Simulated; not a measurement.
# HfO2: relaxing cell and atoms

Aim: for HfO2, one run (relaxing cell and atoms).

Computed with an electronic-structure code (DFT r2SCAN, scalar-relativistic, plane waves, PAW, unless a step's input says otherwise).

## Step 1: The starting structure

Symmetry: P4_2/nmc, No. 137, tetragonal system. Conventional cell: a = 3.558 Å, b = 3.558 Å, c = 5.172 Å, α = 90.00°, β = 90.00°, γ = 90.00°. Hf (site symmetry -4m2) has 4 O at 2.05 Å as nearest neighbours. O (site symmetry 2mm) has 2 Hf at 2.05 Å as nearest neighbours.

Coordinates:

```
Hf O
1.0
     3.55802    0.00000    0.00000
     0.00000    3.55802    0.00000
     0.00000    0.00000    5.17186
Hf O
2 4
Direct
  0.50000 0.50000 0.50000
  0.00000 0.00000 0.00000
  0.00000 0.50000 0.69721
  0.50000 0.00000 0.80279
  0.50000 0.00000 0.30279
  0.00000 0.50000 0.19721
```

The structure rests on an entry of the Materials Project (structure only); cell or positions may have been set otherwise for this series.

## Step 2: Relaxing cell and atoms: HfO2, no spin

File input.yaml:

```yaml
crystal:
  lattice:
    - [3.55801933, 0.0, 0.0]
    - [0.0, 3.55801933, 0.0]
    - [0.0, 0.0, 5.17186121]
  atoms:
    - { symbol: Hf, position: [0.5, 0.5, 0.5] }
    - { symbol: Hf, position: [0.0, 0.0, 0.0] }
    - { symbol: O, position: [0.0, 0.5, 0.69720788] }
    - { symbol: O, position: [0.5, 0.0, 0.80279212] }
    - { symbol: O, position: [0.5, 0.0, 0.30279212] }
    - { symbol: O, position: [0.0, 0.5, 0.19720788] }
scf:
  occupations: { method: fixed }
output:
  forces: true
  stress: true
  eigenvalues: true
hamiltonian:
  xc: r2scan
kpoints:
  mp_grid: { grid: [7, 7, 5] }
relax:
  f_tol: 0.005
  max_steps: 60
  cell: { stress_tol: 0.05 }
```

The run is started by

```
> dft run input.yaml --threads 8 --pin off --max-ram 16384MiB --backend cpu --events-out ev --progress --plain --runs-dir out
```

Standard output:

```text
Warning: RAYON_NUM_THREADS=8 ignored (pool sized by the plan → 8); use --threads N
Engine: dft, aarch64-unknown-linux-gnu
Pseudopotentials: kind: paw
Pseudopotential: Hf, paw, valence charge 26, recommended cutoff 500 eV (meta_gga), Hf.paw
Pseudopotential: O, paw, valence charge 6, recommended cutoff 500 eV (meta_gga), O.paw
Functional definition: r2SCAN
  parameter k0 = 0.174
  parameter k1 = 0.065
  parameter a1 = 4.9479
  exchange = r2scan_x(k0 = k0, k1 = k1, a1 = a1)
  correlation = r2scan_c
Crystal: 6 atoms, lattice volume = 65.473 Å³
Basis set: ecut = 500 eV, 1699 PW (Γ), exchange–correlation on 108×108×160 points (64 copies of the dense FFT grid, shifted against one another)
Bands: 46, of which v1, the nominal top of the filled ones, is band 38 counted from 1 (37 counted from 0)
Symmetry: 16 space group operations
Space group: P42/nmc (ITA 137), of the structure as read, at distance tolerance 4.0e-5 Å
k-points: 30 of 245
Non-local potential: Hf, projectors of the file, l = 0: 3, l = 1: 2, l = 2: 2, l = 3: 3
Non-local potential: O, projectors of the file, l = 0: 2, l = 1: 2, l = 2: 1
PAW form: soft (Blöchl's): semilocal exchange-correlation on the pseudo side does not see the compensation charge
PAW frozen core: Hf, regenerated for the run's functional (the file was generated under x = pbe(κ = 0.804, μ = 0.2195149727645171), c = pbe(β = 0.06672455060314922))
PAW frozen core: O, regenerated for the run's functional (the file was generated under x = pbe(κ = 0.804, μ = 0.2195149727645171), c = pbe(β = 0.06672455060314922))
PAW one-centre angular grid: Hf, 974 points (default); XC on 160 Gauss nodes
PAW one-centre angular grid: O, 302 points (default); XC on 160 Gauss nodes
Initial density: superposition of atomic densities (neutral atoms: chi_scale 0, normalization atom), corrected by the library's trained network
Initial wavefunctions: pseudopotential atomic-orbital guess
Functional: x = r2scan, c = r2scan; τ floored in thin density (d = 2e-4 eV/Å³)
SCF iter   1: F=—  HF=-33752.451443 eV  |F-HF|=—  |Δ(HF+E_count)|=         —  Δρ=1.08e-2  dr2=6.10e-2  dr2_τ=4.38e-1  ethr=1.77e-3  ⟨swp⟩=4.1  Hψ=3977  notcnv=0  defer=123
preconditioner: auto → Resta (q_TF=auto, 2.797 Å⁻¹)  ε∞=5.0  [insulator: Δε(μ)=5.458 eV  Ē_g=19.398 eV  n_scr=28 (ndim 8)  ℏωp=38.9 eV  f_vac=0.056  ε∞_Penn≈5.0]
SCF iter   2: F=—  HF=-33752.568348 eV  |F-HF|=—  |Δ(HF+E_count)|=   1.17e-1  Δρ=5.81e-3  dr2=1.67e-2  dr2_τ=2.45e-3  ethr=8.03e-5  ⟨swp⟩=2.0  Hψ=2827  notcnv=0  defer=173
SCF iter   3: F=—  HF=-33752.567060 eV  |F-HF|=—  |Δ(HF+E_count)|=   1.29e-3  Δρ=3.52e-3  dr2=3.31e-3  dr2_τ=7.99e-4  ethr=2.20e-5  ⟨swp⟩=2.0  Hψ=2109  notcnv=0  defer=180
SCF iter   4: F=—  HF=-33752.567237 eV  |F-HF|=—  |Δ(HF+E_count)|=   1.77e-4  Δρ=9.78e-4  dr2=3.62e-4  dr2_τ=6.75e-5  ethr=4.36e-6  ⟨swp⟩=2.0  Hψ=2109  notcnv=0  defer=180
SCF iter   5: F=—  HF=-33752.567272 eV  |F-HF|=—  |Δ(HF+E_count)|=   3.56e-5  Δρ=1.67e-4  dr2=9.85e-6  dr2_τ=1.65e-6  ethr=4.77e-7  ⟨swp⟩=2.0  Hψ=2240  notcnv=0  defer=115
SCF iter   6: F=—  HF=-33752.567282 eV  |F-HF|=—  |Δ(HF+E_count)|=   9.46e-6  Δρ=2.45e-5  dr2=3.28e-7  dr2_τ=3.50e-8  ethr=1.30e-8  ⟨swp⟩=2.0  Hψ=2276  notcnv=0  defer=111
SCF iter   7: F=-33752.567282 eV  HF=-33752.567282 eV  |F-HF|=3.89e-9  |Δ(HF+E_count)|=   6.46e-8  Δρ=7.90e-6  dr2=4.17e-8  dr2_τ=2.10e-9  ethr=1.32e-10  ⟨swp⟩=10.8  Hψ=6500  notcnv=0
SCF 1 converged in 7 iterations: F = -33752.567282 eV  dr2 = 4.17e-8
relax step   1: F+E_penalty+E_count = -33752.56728181 eV  Δ(F+E_penalty+E_count) = +0.000e0 eV  max|allowed force component| = 6.337e-2 eV/Å  Δτ_max = 0.0000 Å  P = +4.121 GPa  Ω = 65.473 Å³  (7 SCF iters, dr2 threshold 1.00e-7 eV, accepted)
Crystal: 6 atoms, lattice volume = 66.748 Å³
Basis set: ecut = 500 eV, 1707 PW (Γ), exchange–correlation on 108×108×160 points (64 copies of the dense FFT grid, shifted against one another)
Initial density: handed on by an earlier stage of this run
Initial wavefunctions: those handed on with the density
iter 1 solved again at ethr=4.81e-6 eV; its pass at ethr=3.10e-3 eV (dr2=3.66e-3 eV) is discarded
SCF iter   1: F=—  HF=-33752.562055 eV  |F-HF|=—  |Δ(HF+E_count)|=         —  Δρ=2.45e-3  dr2=3.75e-3  dr2_τ=2.56e-2  ethr=4.81e-6  ⟨swp⟩=1.8  Hψ=5270  notcnv=0  defer=160
preconditioner: auto → Resta (q_TF=auto, 2.788 Å⁻¹)  ε∞=5.1  [insulator: Δε(μ)=5.251 eV  Ē_g=19.100 eV  n_scr=28 (ndim 8)  ℏωp=38.6 eV  f_vac=0.069  ε∞_Penn≈5.1]
SCF iter   2: F=—  HF=-33752.579394 eV  |F-HF|=—  |Δ(HF+E_count)|=   1.73e-2  Δρ=1.42e-3  dr2=1.43e-3  dr2_τ=5.70e-5  ethr=4.81e-6  ⟨swp⟩=2.6  Hψ=2494  notcnv=0  defer=180
SCF iter   3: F=—  HF=-33752.579294 eV  |F-HF|=—  |Δ(HF+E_count)|=   9.98e-5  Δρ=8.41e-4  dr2=4.66e-4  dr2_τ=4.26e-5  ethr=1.88e-6  ⟨swp⟩=2.0  Hψ=2228  notcnv=0  defer=180
SCF iter   4: F=—  HF=-33752.579042 eV  |F-HF|=—  |Δ(HF+E_count)|=   2.52e-4  Δρ=3.08e-4  dr2=6.77e-5  dr2_τ=5.05e-6  ethr=6.14e-7  ⟨swp⟩=2.0  Hψ=2331  notcnv=0  defer=119
SCF iter   5: F=—  HF=-33752.579053 eV  |F-HF|=—  |Δ(HF+E_count)|=   1.03e-5  Δρ=1.83e-4  dr2=2.15e-5  dr2_τ=2.93e-6  ethr=8.90e-8  ⟨swp⟩=2.0  Hψ=2411  notcnv=0  defer=176
SCF iter   6: F=—  HF=-33752.579047 eV  |F-HF|=—  |Δ(HF+E_count)|=   5.90e-6  Δρ=1.00e-4  dr2=4.75e-6  dr2_τ=5.86e-7  ethr=2.83e-8  ⟨swp⟩=2.0  Hψ=2171  notcnv=0  defer=175
SCF iter   7: F=-33752.579046 eV  HF=-33752.579046 eV  |F-HF|=1.09e-7  |Δ(HF+E_count)|=   2.08e-7  Δρ=2.07e-5  dr2=2.35e-7  dr2_τ=2.27e-8  ethr=7.89e-10  ⟨swp⟩=8.3  Hψ=7248  notcnv=0
SCF 2 converged in 7 iterations: F = -33752.579046 eV  dr2 = 2.35e-7
relax step   2: F+E_penalty+E_count = -33752.57904630 eV  Δ(F+E_penalty+E_count) = -1.176e-2 eV  max|allowed force component| = 1.868e-2 eV/Å  Δτ_max = 0.0042 Å  P = -0.814 GPa  Ω = 66.748 Å³  energy of the carried Pulay correction = -7.117e-4 eV  (7 SCF iters, dr2 threshold 6.00e-7 eV, accepted)
Crystal: 6 atoms, lattice volume = 66.552 Å³
iter 1 solved again at ethr=1.58e-7 eV; its pass at ethr=3.10e-3 eV (dr2=1.20e-4 eV) is discarded
SCF iter   1: F=—  HF=-33752.579240 eV  |F-HF|=—  |Δ(HF+E_count)|=         —  Δρ=4.18e-4  dr2=9.66e-5  dr2_τ=6.55e-4  ethr=1.58e-7  ⟨swp⟩=2.0  Hψ=5155  notcnv=0  defer=180
preconditioner: auto → Resta (q_TF=auto, 2.789 Å⁻¹)  ε∞=5.1  [insulator: Δε(μ)=5.267 eV  Ē_g=19.136 eV  n_scr=28 (ndim 8)  ℏωp=38.6 eV  f_vac=0.065  ε∞_Penn≈5.1]
SCF iter   2: F=—  HF=-33752.579683 eV  |F-HF|=—  |Δ(HF+E_count)|=   4.43e-4  Δρ=2.39e-4  dr2=3.47e-5  dr2_τ=1.67e-6  ethr=1.27e-7  ⟨swp⟩=2.0  Hψ=2457  notcnv=0  defer=180
SCF iter   3: F=—  HF=-33752.579681 eV  |F-HF|=—  |Δ(HF+E_count)|=   1.65e-6  Δρ=1.27e-4  dr2=1.08e-5  dr2_τ=1.06e-6  ethr=4.56e-8  ⟨swp⟩=2.0  Hψ=2168  notcnv=0  defer=180
SCF iter   4: F=—  HF=-33752.579675 eV  |F-HF|=—  |Δ(HF+E_count)|=   6.29e-6  Δρ=4.56e-5  dr2=1.46e-6  dr2_τ=1.09e-7  ethr=1.42e-8  ⟨swp⟩=2.0  Hψ=2385  notcnv=0  defer=180
SCF iter   5: F=-33752.579675 eV  HF=-33752.579675 eV  |F-HF|=3.57e-7  |Δ(HF+E_count)|=   2.03e-7  Δρ=2.52e-5  dr2=4.16e-7  dr2_τ=5.76e-8  ethr=7.89e-10  ⟨swp⟩=9.2  Hψ=6837  notcnv=0
SCF 3 converged in 5 iterations: F = -33752.579675 eV  dr2 = 4.16e-7
relax step   3: F+E_penalty+E_count = -33752.57967459 eV  Δ(F+E_penalty+E_count) = -6.283e-4 eV  max|allowed force component| = 1.127e-2 eV/Å  Δτ_max = 0.0006 Å  P = -0.047 GPa  Ω = 66.552 Å³  energy of the carried Pulay correction = -6.027e-4 eV  (5 SCF iters, dr2 threshold 6.00e-7 eV, accepted)
[... 8 lines left out ...]
relax step   4: F+E_penalty+E_count = -33752.57969977 eV  Δ(F+E_penalty+E_count) = -2.518e-5 eV  max|allowed force component| = 2.130e-3 eV/Å  Δτ_max = 0.0020 Å  P = -0.020 GPa  Ω = 66.574 Å³  energy of the carried Pulay correction = -6.150e-4 eV  (4 SCF iters, dr2 threshold 1.44e-7 eV, accepted)
[... 8 lines left out ...]
relax step   5: F+E_penalty+E_count = -33752.57972723 eV  Δ(F+E_penalty+E_count) = -2.746e-5 eV  max|allowed force component| = 1.855e-3 eV/Å  Δτ_max = 0.0006 Å  P = +0.063 GPa  Ω = 66.537 Å³  energy of the carried Pulay correction = -5.946e-4 eV  (4 SCF iters, dr2 threshold 7.71e-8 eV, accepted)
[... 7 lines left out ...]
relax step   6: F+E_penalty+E_count = -33752.57972885 eV  Δ(F+E_penalty+E_count) = -1.619e-6 eV  max|allowed force component| = 1.002e-4 eV/Å  Δτ_max = 0.0004 Å  P = -0.000 GPa  Ω = 66.561 Å³  energy of the carried Pulay correction = -6.081e-4 eV  (3 SCF iters, dr2 threshold 7.24e-8 eV, accepted)
Initial wavefunctions: pseudopotential atomic-orbital guess (no wavefunctions were taken with the density)
iter 1 solved again at ethr=5.53e-8 eV; its pass at ethr=3.10e-3 eV (dr2=4.21e-5 eV) is discarded
SCF iter   1: F=—  HF=-33752.580237 eV  |F-HF|=—  |Δ(HF+E_count)|=         —  Δρ=1.66e-4  dr2=4.78e-7  dr2_τ=5.99e-7  ethr=5.53e-8  ⟨swp⟩=3.6  Hψ=7763  notcnv=0  defer=171
preconditioner: auto → Resta (q_TF=auto, 2.789 Å⁻¹)  ε∞=5.1  [insulator: Δε(μ)=5.272 eV  Ē_g=19.138 eV  n_scr=28 (ndim 8)  ℏωp=38.6 eV  f_vac=0.065  ε∞_Penn≈5.1]
SCF iter   2: F=—  HF=-33752.580288 eV  |F-HF|=—  |Δ(HF+E_count)|=   5.12e-5  Δρ=8.46e-5  dr2=1.34e-7  dr2_τ=2.64e-6  ethr=6.29e-10  ⟨swp⟩=2.0  Hψ=2327  notcnv=0  defer=111
SCF iter   3: F=—  HF=-33752.580301 eV  |F-HF|=—  |Δ(HF+E_count)|=   1.27e-5  Δρ=5.44e-6  dr2=5.99e-9  dr2_τ=8.12e-9  ethr=1.77e-10  ⟨swp⟩=2.0  Hψ=2306  notcnv=0  defer=114
SCF iter   4: F=—  HF=-33752.580301 eV  |F-HF|=—  |Δ(HF+E_count)|=   3.49e-8  Δρ=2.71e-6  dr2=2.42e-9  dr2_τ=1.64e-9  ethr=7.88e-12  ⟨swp⟩=2.1  Hψ=2428  notcnv=0  defer=114
SCF iter   5: F=—  HF=-33752.580301 eV  |F-HF|=—  |Δ(HF+E_count)|=   3.00e-9  Δρ=1.42e-6  dr2=7.60e-10  dr2_τ=3.31e-10  ethr=3.19e-12  ⟨swp⟩=2.0  Hψ=2265  notcnv=0  defer=114
SCF iter   6: F=-33752.580301 eV  HF=-33752.580301 eV  |F-HF|=9.90e-10  |Δ(HF+E_count)|=   2.21e-9  Δρ=5.12e-7  dr2=5.62e-11  dr2_τ=3.89e-11  ethr=1.00e-12  ⟨swp⟩=9.5  Hψ=7215  notcnv=0
SCF 7 converged in 6 iterations: F = -33752.580301 eV  dr2 = 5.62e-11
relax step   7: F+E_penalty+E_count = -33752.58030120 eV  Δ(F+E_penalty+E_count) = -5.724e-4 eV  max|allowed force component| = 4.559e-5 eV/Å  Δτ_max = 0.0000 Å  P = -0.010 GPa  Ω = 66.561 Å³  stress off target by 1.05e-2 GPa  SCF on the basis re-selected at this cell (its energy is not comparable with the rows above)  (6 SCF iters)
basis re-selected at this cell: Δ(F+E_penalty+E_count) = -5.724e-4 eV, ΔP = -0.009 GPa vs the last step (what re-selecting the basis moved, of the pressure what is left beyond the Pulay correction that the steps carried, after the strain that the cell walked since its last selection, with what the two solves' SCF thresholds leave and, on support functions, any second-order correction that the steps lacked; it is no measure of the basis error at this ecutwfc). This SCF's stress stands 1.05e-2 GPa from its target on what of the cell is left free (relax.cell.stress_tol is 5.00e-2 GPa) and its largest allowed force component is 4.56e-5 eV/Å (relax.f_tol is 5.00e-3 eV/Å): within both
SCF converged after 6 iterations
Free energy (F): -33752.580301 eV
Harris-Foulkes:  -33752.580301 eV  (|F-HF|=9.90e-10)
Internal energy: -33752.580301 eV  (E = F + TS)
E sigma→0 (E₀):  -33752.580301 eV
Fermi energy:    14.485653 eV
--- Per-component energies (eV) ---
  E_band       = 16.200804
  E_kinetic    = 1550.246693
  E_local      = -11685.108137  (includes V_loc(G=0)·N_el)
  E_nonlocal   = -2304.663369
  E_hartree    = 5355.824972
  E_xc         = -862.151276
  E_vxc        = -1010.843714  (∫ρ·V_xc dr)
  E_paw        = -14543.148442  (= ΣΔE_a)
  E_vpaw       = 2699.587737  (= ΣTr[D̂ρ^β])
  E_aug_tail   = 0.004053  (compensation charges beyond the density's cutoff)
  E_vtau       = 55.326981  (kinetic-family band-sum trace: ∫τ·v_τ [+ j·A + Jᵃ·Aᵃ] dr)
  E_ewald      = -11264.100076
  E_core_change = 0.515280  (= ΣΔE_core)
  E_smearing   = -0.000000  (= −TS)
  E_closure    = 0.000000  (closes the sum)
  Σ components = -33752.580301   (vs F -33752.580301, Δ=0.00e0)
--- Forces (eV/Å), atoms counted from 1 ---
  atom   1  Hf    -0.00000000     0.00000000    -0.00000000
  atom   2  Hf     0.00000000     0.00000000     0.00000000
  atom   3  O     -0.00000000     0.00000000    -0.00004559
  atom   4  O      0.00000000     0.00000000     0.00004559
  atom   5  O     -0.00000000     0.00000000     0.00004559
  atom   6  O      0.00000000     0.00000000    -0.00004559
  max |Σ_I F_I| component: 2.78e-17 eV/Å
--- Stress (GPa, compression-positive) ---
       -0.009310       0.000000      -0.000000
        0.000000      -0.009310       0.000000
       -0.000000       0.000000      -0.010536
  P = ⅓ Tr σ = -0.0097 GPa (-0.097 kbar)
--- Band table (eV; the first three rows and the last of 30) ---
  k-point 0: bands = ["-47.3021", "-47.2859", "-15.6810", "-15.2937", "-15.2937", "-15.2542", "-15.1888", "-15.1888", "-4.4979", "-2.9443", "-2.6298", "-2.1484", "4.3387", "4.3387", "4.3433", "4.3516", "4.3516", "4.3664", "4.3731", "4.3818", "4.3818", "4.3970", "4.3993", "4.3993", "4.4034", "4.5473", "9.2104", "9.7298", "9.9355", "9.9355", "11.8238", "11.8238", "13.1555", "13.1555", "13.8191", "14.3530", "14.4223", "14.4223", "19.7573", "19.7812", "21.0005", "21.1784", "21.6179", "22.6110", "24.0780", "24.0780"]
  k-point 1: bands = ["-47.3005", "-47.2874", "-15.6434", "-15.2985", "-15.2838", "-15.2838", "-15.1988", "-15.1988", "-4.3399", "-2.8707", "-2.8456", "-2.2162", "4.3401", "4.3401", "4.3432", "4.3532", "4.3532", "4.3754", "4.3803", "4.3804", "4.3804", "4.3907", "4.3947", "4.3975", "4.3975", "4.5226", "9.5644", "10.0379", "10.0379", "10.1109", "11.4772", "11.4772", "13.2176", "13.4315", "13.4315", "13.7719", "14.4465", "14.4465", "19.8944", "19.9670", "20.9987", "21.0189", "22.0964", "23.1991", "24.1393", "24.1393"]
  k-point 2: bands = ["-47.2965", "-47.2915", "-15.5420", "-15.4105", "-15.2578", "-15.2578", "-15.2250", "-15.2250", "-3.9135", "-3.3506", "-2.6723", "-2.4182", "4.3430", "4.3430", "4.3497", "4.3552", "4.3552", "4.3669", "4.3785", "4.3785", "4.3813", "4.3887", "4.3940", "4.3940", "4.4160", "4.4684", "10.3206", "10.3206", "10.5390", "10.9222", "10.9222", "11.1264", "11.8937", "12.4853", "13.7562", "13.7562", "14.4857", "14.4857", "20.2072", "20.4711", "20.6332", "20.9025", "23.1185", "24.3494", "24.3494", "24.3989"]
  k-point 29: bands = ["-47.2837", "-47.2834", "-15.5798", "-15.5690", "-15.4990", "-15.4777", "-15.3401", "-15.3383", "-2.6773", "-2.6271", "-2.6066", "-2.5356", "4.3226", "4.3243", "4.3405", "4.3423", "4.3534", "4.3535", "4.3575", "4.3576", "4.3643", "4.3656", "4.3999", "4.4014", "4.4117", "4.4132", "9.7032", "9.7812", "10.4730", "10.5562", "12.0271", "12.1762", "12.6122", "12.8609", "13.2977", "13.3376", "14.3267", "14.3707", "20.8519", "20.9122", "21.1859", "21.2090", "22.3942", "22.5268", "22.6072", "22.6278"]
--- Relaxed structure (6 steps of the walk, 6 accepted, 1 SCFs on fresh bases) ---
  F+E_penalty+E_count = -33752.58030120 eV   max|allowed force component| = 4.559e-5 eV/Å   (the final SCF, on the basis selected at the relaxed cell)
  cell:  # Å, volume = 66.5613 Å³
    - [3.5768235782100612, -1.686894999081288e-34, 0.0]
    - [-1.686894999081288e-34, 3.5768235782100612, 0.0]
    - [0.0, 0.0, 5.202678471912352]
  atoms:
    - { symbol: Hf, position: [0.49999999999999994, 0.49999999999999994, 0.5] }
    - { symbol: Hf, position: [4.694965903424763e-53, 4.933657561742222e-37, 5.590261756646555e-20] }
    - { symbol: O, position: [1.691539735454482e-36, 0.49999999999999994, 0.6961626347588368] }
    - { symbol: O, position: [0.49999999999999994, -3.5240411155301062e-37, 0.8038373652411633] }
    - { symbol: O, position: [0.49999999999999994, -3.5240411155301062e-37, 0.30383736524116334] }
    - { symbol: O, position: [-3.383079470908945e-36, 0.49999999999999994, 0.19616263475883663] }
```

Wall time 21 s (8 threads of Arm Neoverse N1, shared host); peak memory 0.67 GiB.

Step by step:

```
step  energy from step 1 (eV/cell)  largest force component (eV/Å)  pressure (GPa)  volume (Å³)
   1                        0.0000                          0.0634            4.12        65.47
   2                       -0.0118                          0.0187           -0.81        66.75
   3                       -0.0124                          0.0113           -0.05        66.55
   4                       -0.0124                          0.0021           -0.02        66.57
   5                       -0.0124                          0.0019            0.06        66.54
   6                       -0.0124                          0.0001            0.00        66.56
   7                       -0.0130                          0.0000           -0.01        66.56
```

Step 1 is the start. Step 7 repeats the geometry before it on a plane-wave basis chosen anew for that cell, so its energy need not be comparable with the rows above.

|  | before | after | change |
| --- | --- | --- | --- |
| a (Å) | 3.558 | 3.577 | +0.5 % |
| b (Å) | 3.558 | 3.577 | +0.5 % |
| c (Å) | 5.172 | 5.203 | +0.6 % |
| volume (Å³/atom) | 10.91 | 11.09 | +1.7 % |
| shortest distance (Å) | 2.051 | 2.059 | +0.4 % |
| space group (0.01 Å) | P4_2/nmc | P4_2/nmc | same |

Forces and stress were held to the start's 16 operations: a distortion of lower symmetry was not tested.

## Step 3: The runs side by side

| step | volume (Å³/atom) | pressure (GPa) | energy (eV) | gap on the mesh (eV) | time |
| --- | --- | --- | --- | --- | --- |
| 2 | 11.09 | 0.0 | -33752.580 | 5.27 | 21 s |

```
            quantity                                                                      value
relaxed cell, step 2  a = 3.577 Å, b = 3.577 Å, c = 5.203 Å, α = 90.00°, β = 90.00°, γ = 90.00°
```

These runs have no spin-orbit coupling; with Hf it would split and shift bands.

These are semilocal Kohn-Sham gaps, which aren't the measured quantity. Such gaps usually fall short of the measured ones.
